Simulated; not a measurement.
# SrHfO3(100) (Pm-3m bulk, slab 8 Å thick): what a tunnelling microscope would see

Aim: relax SrHfO3(100) (Pm-3m bulk, slab 8 Å thick), then simulate its STM images at several biases.

Method: DFT PBE, scalar-relativistic, plane waves, PAW.

### Step 1. The starting structure

It takes space group P4/mmm (No. 123, tetragonal). Conventional cell: a = 4.069 Å, b = 4.069 Å, c = 26.138 Å, α = 90.00°, β = 90.00°, γ = 90.00°. Sr (site symmetry 4mm) has 8 O at 2.88 Å as nearest neighbours. O (site symmetry 4mm) has 1 Hf at 2.03 Å and 4 Sr at 2.88 Å as nearest neighbours. Around Hf (site symmetry 4mm) lie 6 O at 2.03 Å. O (site symmetry 2mm) has 2 Hf at 2.03 Å and 4 Sr at 2.88 Å as nearest neighbours. Sr (site symmetry 4/mmm) is surrounded by 12 O at 2.88 Å. O (site symmetry 4/mmm) is surrounded by 2 Hf at 2.03 Å and 4 Sr at 2.88 Å.

As a file:

```cif
data_structure
_symmetry_space_group_name_H-M 'P4/mmm'
_symmetry_Int_Tables_number 123
_cell_length_a 4.0690
_cell_length_b 4.0690
_cell_length_c 26.1380
_cell_angle_alpha 90.000
_cell_angle_beta 90.000
_cell_angle_gamma 90.000
_cell_volume 432.76
loop_
_atom_site_label
_atom_site_type_symbol
_atom_site_symmetry_multiplicity
_atom_site_Wyckoff_symbol
_atom_site_fract_x
_atom_site_fract_y
_atom_site_fract_z
_atom_site_occupancy
Sr1 Sr 2 g 0.00000 0.00000 0.34433 1
O1 O 2 h 0.50000 0.50000 0.34433 1
Hf1 Hf 2 h 0.50000 0.50000 0.42216 1
O2 O 4 i 0.50000 0.00000 0.42216 1
Sr2 Sr 1 b 0.00000 0.00000 0.50000 1
O3 O 1 d 0.50000 0.50000 0.50000 1
```

Slab cut from the bulk at the bulk's listed lattice constants, lower half held.

### Step 2. Relaxing the atoms

Input file input.yaml:

```yaml
crystal:
  lattice:
    - [4.069, 0.0, 0.0]
    - [0.0, 4.069, 0.0]
    - [0.0, 0.0, 26.1379999095]
  atoms:
    - { symbol: Sr, position: [0.0, 0.0, 0.3443262695] }
    - { symbol: O, position: [0.5, 0.5, 0.3443262695] }
    - { symbol: Hf, position: [0.5, 0.5, 0.4221631297] }
    - { symbol: O, position: [0.5, 0.0, 0.4221631297] }
    - { symbol: O, position: [0.0, 0.5, 0.4221631297] }
    - { symbol: Sr, position: [0.0, 0.0, 0.5] }
    - { symbol: O, position: [0.5, 0.5, 0.5] }
    - { symbol: Hf, position: [0.5, 0.5, 0.5778368703] }
    - { symbol: O, position: [0.5, 0.0, 0.5778368703] }
    - { symbol: O, position: [0.0, 0.5, 0.5778368703] }
    - { symbol: Sr, position: [0.0, 0.0, 0.6556737305] }
    - { symbol: O, position: [0.5, 0.5, 0.6556737305] }
basis:
  ecutwfc: 420
  fft_grid_basis: typed
kpoints:
  mp_grid: { grid: [6, 6, 1] }
hamiltonian:
  xc: pbe
scf:
  occupations: { method: gaussian, width: 0.05 }
output:
  forces: true
  eigenvalues: true
efield:
  axis: 3
  dipole_correction: true
  ramp_width: 0.04
relax:
  adjacent_minimum: "off"
  f_tol: 0.04
  max_steps: 40
  constraints: [{ sites: [0, 1, 2, 3, 4] }]
```

Command:

```bash
$ dft run input.yaml --threads 1 --pin off --max-ram 2211MiB --backend cpu --events-out ev --progress --plain --runs-dir out
```

The program printed:

```text
Warning: RAYON_NUM_THREADS=1 ignored (pool sized by the plan → 1); use --threads N
Engine: dft, x86_64-unknown-linux-gnu
Pseudopotentials: kind: paw
Pseudopotential: Sr, paw, valence charge 10, recommended cutoff 420 eV (normal), Sr.paw
Pseudopotential: O, paw, valence charge 6, recommended cutoff 420 eV (normal), O.paw
Pseudopotential: Hf, paw, valence charge 26, recommended cutoff 420 eV (normal), Hf.paw
Functional definition: PBE
  parameter kappa = 0.804
  parameter beta = 0.06672455060314922
  exchange = pbe_x(kappa = kappa, mu = beta*pi^2/3)
  correlation = pbe_c(beta = beta)
Crystal: 12 atoms, lattice volume = 432.761 Å³
Basis set: ecut = 420 eV, 8487 PW (Γ), exchange–correlation on 60×60×360 points (8 copies of the dense FFT grid, shifted against one another)
Bands: 75, of which v1, the nominal top of the filled ones, is band 62 counted from 1 (61 counted from 0)
Symmetry: 8 space group operations
k-points: 10 of 36
Non-local potential: Sr, projectors of the file, l = 0: 3, l = 1: 2, l = 2: 2
Non-local potential: O, projectors of the file, l = 0: 2, l = 1: 2, l = 2: 1
Non-local potential: Hf, projectors of the file, l = 0: 3, l = 1: 2, l = 2: 2, l = 3: 3
PAW form: soft (Blöchl's): semilocal exchange-correlation on the pseudo side does not see the compensation charge
PAW one-centre angular grid: Sr, 110 points (default); XC on 64 Gauss nodes
PAW one-centre angular grid: O, 110 points (default); XC on 64 Gauss nodes
PAW one-centre angular grid: Hf, 590 points (default); XC on 64 Gauss nodes
Initial density: superposition of atomic densities (neutral atoms: chi_scale 0, normalization atom), corrected by the library's trained network
Initial wavefunctions: pseudopotential atomic-orbital guess
Functional: x = pbe(κ = 0.804, μ = 0.2195149727645171), c = pbe(β = 0.06672455060314922)
SCF iter   1: F=—  HF=-46066.389611 eV  |F-HF|=—  |Δ(HF+E_count)|=         —  Δρ=1.34e-3  dr2=3.10e-2  ethr=1.77e-3  p=0.000 e·Å  D=2.23e-13 V/Å  ΔV_dip=-0.00 eV  dr2_dipole=3.22e-10  V_vac-E_F(+/−)=2.69/2.69 eV  ⟨swp⟩=10.3  Hψ=3880  notcnv=0  defer=9
efield: sawtooth ramp at fractional position 0.9800 (placed from the atoms, in the widest stretch of the axis that holds none; the zero of the levels goes with the place), width 0.0400; the density the first Hamiltonian is built on has a dipole p = 0.000 e·Å; the dipole correction subtracts the counter field D = 2.23e-13 V/Å, which shifts the + side's vacuum level by -0.00 eV against the − side's; the planar-averaged density in the ramp window peaks in size at 8.9e-6 e/Å³
preconditioner: auto → Resta (q_TF=auto, 2.215 Å⁻¹)  ε∞=2.5  [insulator: Δε(μ)=2.358 eV  Ē_g=15.552 eV  σ=0.050 eV  W_gap=1.00  n_scr=82 (ndim 8)  ℏωp=19.1 eV  f_vac=0.577  D(μ)=0.00/eV (n_scr^D=0)  ε∞_Penn≈2.5  vacuum switching on, ρ_ref=1.8e-2 e/Å³]
SCF iter   2: F=—  HF=-46066.393488 eV  |F-HF|=—  |Δ(HF+E_count)|=   3.88e-3  Δρ=9.86e-4  dr2=3.96e-3  ethr=2.50e-5  p=0.000 e·Å  D=4.65e-6 V/Å  ΔV_dip=-0.00 eV  dr2_dipole=3.51e-11  V_vac-E_F(+/−)=2.42/2.42 eV  ⟨swp⟩=2.8  Hψ=1517  notcnv=0  defer=74
SCF iter   3: F=—  HF=-46066.394206 eV  |F-HF|=—  |Δ(HF+E_count)|=   7.18e-4  Δρ=4.38e-4  dr2=1.08e-3  ethr=3.20e-6  p=0.000 e·Å  D=2.47e-6 V/Å  ΔV_dip=-0.00 eV  dr2_dipole=9.34e-11  V_vac-E_F(+/−)=2.34/2.34 eV  ⟨swp⟩=2.0  Hψ=1167  notcnv=0  defer=74
SCF iter   4: F=—  HF=-46066.394347 eV  |F-HF|=—  |Δ(HF+E_count)|=   1.41e-4  Δρ=2.52e-4  dr2=2.51e-4  ethr=8.72e-7  p=-0.000 e·Å  D=-5.45e-7 V/Å  ΔV_dip=0.00 eV  dr2_dipole=5.45e-11  V_vac-E_F(+/−)=2.25/2.25 eV  ⟨swp⟩=2.2  Hψ=1194  notcnv=0  defer=74
iter 5 did not close the SCF: its close was put off for the readings that it lacked (scf_convergence_deferred on its scf_iter line)
SCF iter   5: F=-46066.394303 eV  HF=-46066.394312 eV  |F-HF|=9.46e-6  |Δ(HF+E_count)|=   3.50e-5  Δρ=7.11e-5  dr2=1.91e-5  ethr=2.02e-7  p=-0.000 e·Å  D=-1.79e-8 V/Å  ΔV_dip=0.00 eV  dr2_dipole=9.14e-12  V_vac-E_F(+/−)=2.23/2.23 eV  ⟨swp⟩=2.1  Hψ=1167  notcnv=0  defer=75
SCF iter   6: F=-46066.394313 eV  HF=-46066.394310 eV  |F-HF|=2.26e-6  |Δ(HF+E_count)|=   2.10e-6  Δρ=3.08e-5  dr2=3.35e-6  ethr=1.54e-8  p=-0.000 e·Å  D=-2.96e-7 V/Å  ΔV_dip=0.00 eV  dr2_dipole=1.68e-12  V_vac-E_F(+/−)=2.22/2.22 eV  ⟨swp⟩=15.4  Hψ=4558  notcnv=0
SCF 1 converged in 6 iterations: F = -46066.394313 eV  dr2 = 3.35e-6
relax step   1: F+E_penalty+E_count = -46066.39431255 eV  Δ(F+E_penalty+E_count) = +0.000e0 eV  max|allowed force component| = 1.844e0 eV/Å  Δτ_max = 0.0000 Å  (6 SCF iters, dr2 threshold 4.00e-5 eV, accepted)
[... 12 lines left out ...]
relax step   2: F+E_penalty+E_count = -46066.61057439 eV  Δ(F+E_penalty+E_count) = -2.163e-1 eV  max|allowed force component| = 9.207e-1 eV/Å  Δτ_max = 0.1950 Å  (6 SCF iters, dr2 threshold 1.00e-4 eV, accepted)
[... 8 lines left out ...]
relax step   3: F+E_penalty+E_count = -46066.65466357 eV  Δ(F+E_penalty+E_count) = -4.409e-2 eV  max|allowed force component| = 5.704e-1 eV/Å  Δτ_max = 0.0832 Å  (5 SCF iters, dr2 threshold 5.30e-5 eV, accepted)
[... 8 lines left out ...]
relax step   4: F+E_penalty+E_count = -46066.67117529 eV  Δ(F+E_penalty+E_count) = -1.651e-2 eV  max|allowed force component| = 1.078e-1 eV/Å  Δτ_max = 0.0550 Å  (5 SCF iters, dr2 threshold 8.11e-5 eV, accepted)
[... 10 lines left out ...]
relax step   5: F+E_penalty+E_count = -46066.67412459 eV  Δ(F+E_penalty+E_count) = -2.949e-3 eV  max|allowed force component| = 3.018e-2 eV/Å  Δτ_max = 0.0296 Å  (7 SCF iters, accepted)
SCF converged after 7 iterations
Free energy (F): -46066.674125 eV
Harris-Foulkes:  -46066.674125 eV  (|F-HF|=4.98e-8)
Internal energy: -46066.674125 eV  (E = F + TS)
E sigma→0 (E₀):  -46066.674125 eV
Fermi energy:    2.956805 eV
Dipole field:    D = -0.051058 V/Å  (p = -0.122109 e·Å, saw-weighted, corrected)
Work function:   Φ+ = 3.4531 eV   Φ− = 2.1185 eV
Levels:          The Fermi level and band energies are counted from a zero that moves with the ramp; work functions are not
--- Per-component energies (eV) ---
  E_band       = -1376.183638
  E_kinetic    = 2808.095802
  E_local      = -169099.321421  (includes V_loc(G=0)·N_el)
  E_nonlocal   = -1543.358232
  E_hartree    = 82835.920370
  E_xc         = -1641.698671
  E_vxc        = -1684.086159  (∫ρ·V_xc dr)
  E_paw        = -23047.810089  (= ΣΔE_a)
  E_vpaw       = 2470.185670  (= ΣTr[D̂ρ^β])
  E_aug_tail   = 0.017255  (compensation charges beyond the density's cutoff)
  E_efield     = 0.003117  (sawtooth field / dipole correction)
  E_vefield    = 0.429700  (∫n·V_field dr)
  E_ewald      = 63621.477744
  E_smearing   = -0.000000  (= −TS)
  E_closure    = 0.000000  (closes the sum)
  Σ components = -46066.674125   (vs F -46066.674125, Δ=0.00e0)
--- Forces (eV/Å), atoms counted from 1 ---
  atom   1  Sr     0.00000000     0.00000000     1.36128627
  atom   2  O      0.00000000     0.00000000    -1.69984746
  atom   3  Hf     0.00000000     0.00000000     0.30572789
  atom   4  O     -0.00000000     0.00000000     0.00548886
  atom   5  O      0.00000000     0.00000000     0.00548886
  atom   6  Sr     0.00000000     0.00000000     0.01198536
  atom   7  O      0.00000000     0.00000000    -0.01175438
  atom   8  Hf     0.00000000     0.00000000     0.00380796
  atom   9  O      0.00000000     0.00000000     0.03018324
  atom  10  O      0.00000000     0.00000000     0.03018324
  atom  11  Sr     0.00000000     0.00000000    -0.01792053
  atom  12  O     -0.00000000     0.00000000    -0.02509797
  max |Σ_I F_I| component: 4.69e-4 eV/Å
--- Band table (eV; the first three rows and the last of 10) ---
  k-point 0: bands = ["-57.5169", "-57.4612", "-32.3058", "-31.6588", "-31.3339", "-26.4433", "-26.4433", "-26.3870", "-26.3722", "-26.3722", "-26.3346", "-15.4306", "-15.2924", "-14.5780", "-14.4545", "-14.1806", "-14.1511", "-14.1511", "-13.8313", "-13.5409", "-13.5409", "-13.5244", "-13.2617", "-13.2617", "-13.2611", "-13.0765", "-12.8049", "-7.3777", "-7.3777", "-7.3260", "-7.3155", "-7.3121", "-7.3121", "-7.3098", "-7.3098", "-7.2993", "-7.2633", "-7.2523", "-7.2516", "-7.2516", "-7.2313", "-1.0062", "-0.2699", "-0.1902", "-0.1902", "-0.0470", "-0.0470", "0.0207", "0.3112", "0.5756", "0.5756", "0.6027", "0.8180", "1.0571", "1.0571", "1.2905", "1.2905", "1.6174", "1.6174", "1.7771", "1.8304", "1.8304", "4.0080", "5.2412", "5.4617", "5.8570", "6.1243", "6.3600", "6.4216", "6.4216", "6.4933", "6.8014", "7.0627", "7.0919", "7.3740"]
[... 3 lines left out ...]
--- Relaxed structure (5 steps of the walk, 5 accepted, 0 SCFs on fresh bases) ---
  F+E_penalty+E_count = -46066.67412459 eV   max|allowed force component| = 3.018e-2 eV/Å
  atoms:
    - { symbol: Sr, position: [0.0, 0.0, 0.3443262695] }
    - { symbol: O, position: [0.5, 0.5, 0.3443262695] }
    - { symbol: Hf, position: [0.5, 0.5, 0.4221631296999999] }
    - { symbol: O, position: [0.5, 0.0, 0.4221631296999999] }
    - { symbol: O, position: [0.0, 0.5, 0.4221631296999999] }
    - { symbol: Sr, position: [-6.286251431283602e-36, 0.0, 0.5018057252764468] }
    - { symbol: O, position: [0.5, 0.5, 0.5030628921017652] }
    - { symbol: Hf, position: [0.5, 0.5, 0.5849039530848734] }
    - { symbol: O, position: [0.5, 0.0, 0.5829961831905843] }
    - { symbol: O, position: [-1.1832943870651486e-35, 0.5, 0.5829961831905843] }
    - { symbol: Sr, position: [-1.1832943870651486e-35, 0.0, 0.6543053548132369] }
    - { symbol: O, position: [0.5, 0.5, 0.6638243623610126] }
```

Run time: 56 s. Hardware: 1 thread of AMD EPYC 9R45 (Zen 5), shared host; peak memory 0.76 GiB.

The steps of the relaxation:

```
step  E - E(step 1) (eV/cell)  largest force component (eV/Å)
   1                   0.0000                          1.8436
   2                  -0.2163                          0.9207
   3                  -0.2604                          0.5704
   4                  -0.2769                          0.1078
   5                  -0.2798                          0.0302
```

Step 1 is the start.

A dipole layer in the vacuum cancels the field that periodic copies would set up if the slab's two faces differ.

Atoms 1, 2, 3, 4, 5, counted from 1, stay fixed.

This gives gap on the mesh 2.10 eV; dipole along +c -0.122 e·Å per cell.

[end of part 1 of 2]
